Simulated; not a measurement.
Crystal: MoPt3.

```
CELL_PARAMETERS angstrom
3.97952 0.00000 0.00000
0.00000 3.97952 0.00000
0.00000 0.00000 3.97952
ATOMIC_POSITIONS crystal
Pt 0.00000 0.50000 0.50000
Pt 0.50000 0.00000 0.50000
Pt 0.50000 0.50000 0.00000
Mo 0.00000 0.00000 0.00000
```

The cell comes from a database or a generator and needn't be the stable form of this composition.

Base run:

* Program: an electronic-structure code
* Functional: PBEsol
* Potentials or basis: all-electron LAPW, scalar-relativistic
* Cutoff: 261 eV
* Density cutoff: 1044 eV
* Basis error allowed: 0.001 eV/atom
* k mesh: 7 × 7 × 7
* Occupations: fermi-dirac, width 0.05 eV
* Spin: no spin polarisation

Its results: pressure -12.6 GPa.

Question: The run is repeated on the same cell with these changes: functional from PBEsol to LDA; basis error allowed from 0.001 eV/atom to 0.002 eV/atom. What comes out?

Answer: Pressure -17.4 GPa.

Not every run made on this cell is shown here.

Wall time of the runs with 4 atoms in the input: PBEsol single point, 21 s on 2 threads of Arm Neoverse V2; LDA band structure, 62 s on 2 threads of AMD EPYC 7R43 (Zen 3). This isn't a like-for-like benchmark. The hosts were shared, so the times are rough. The program was a development build.
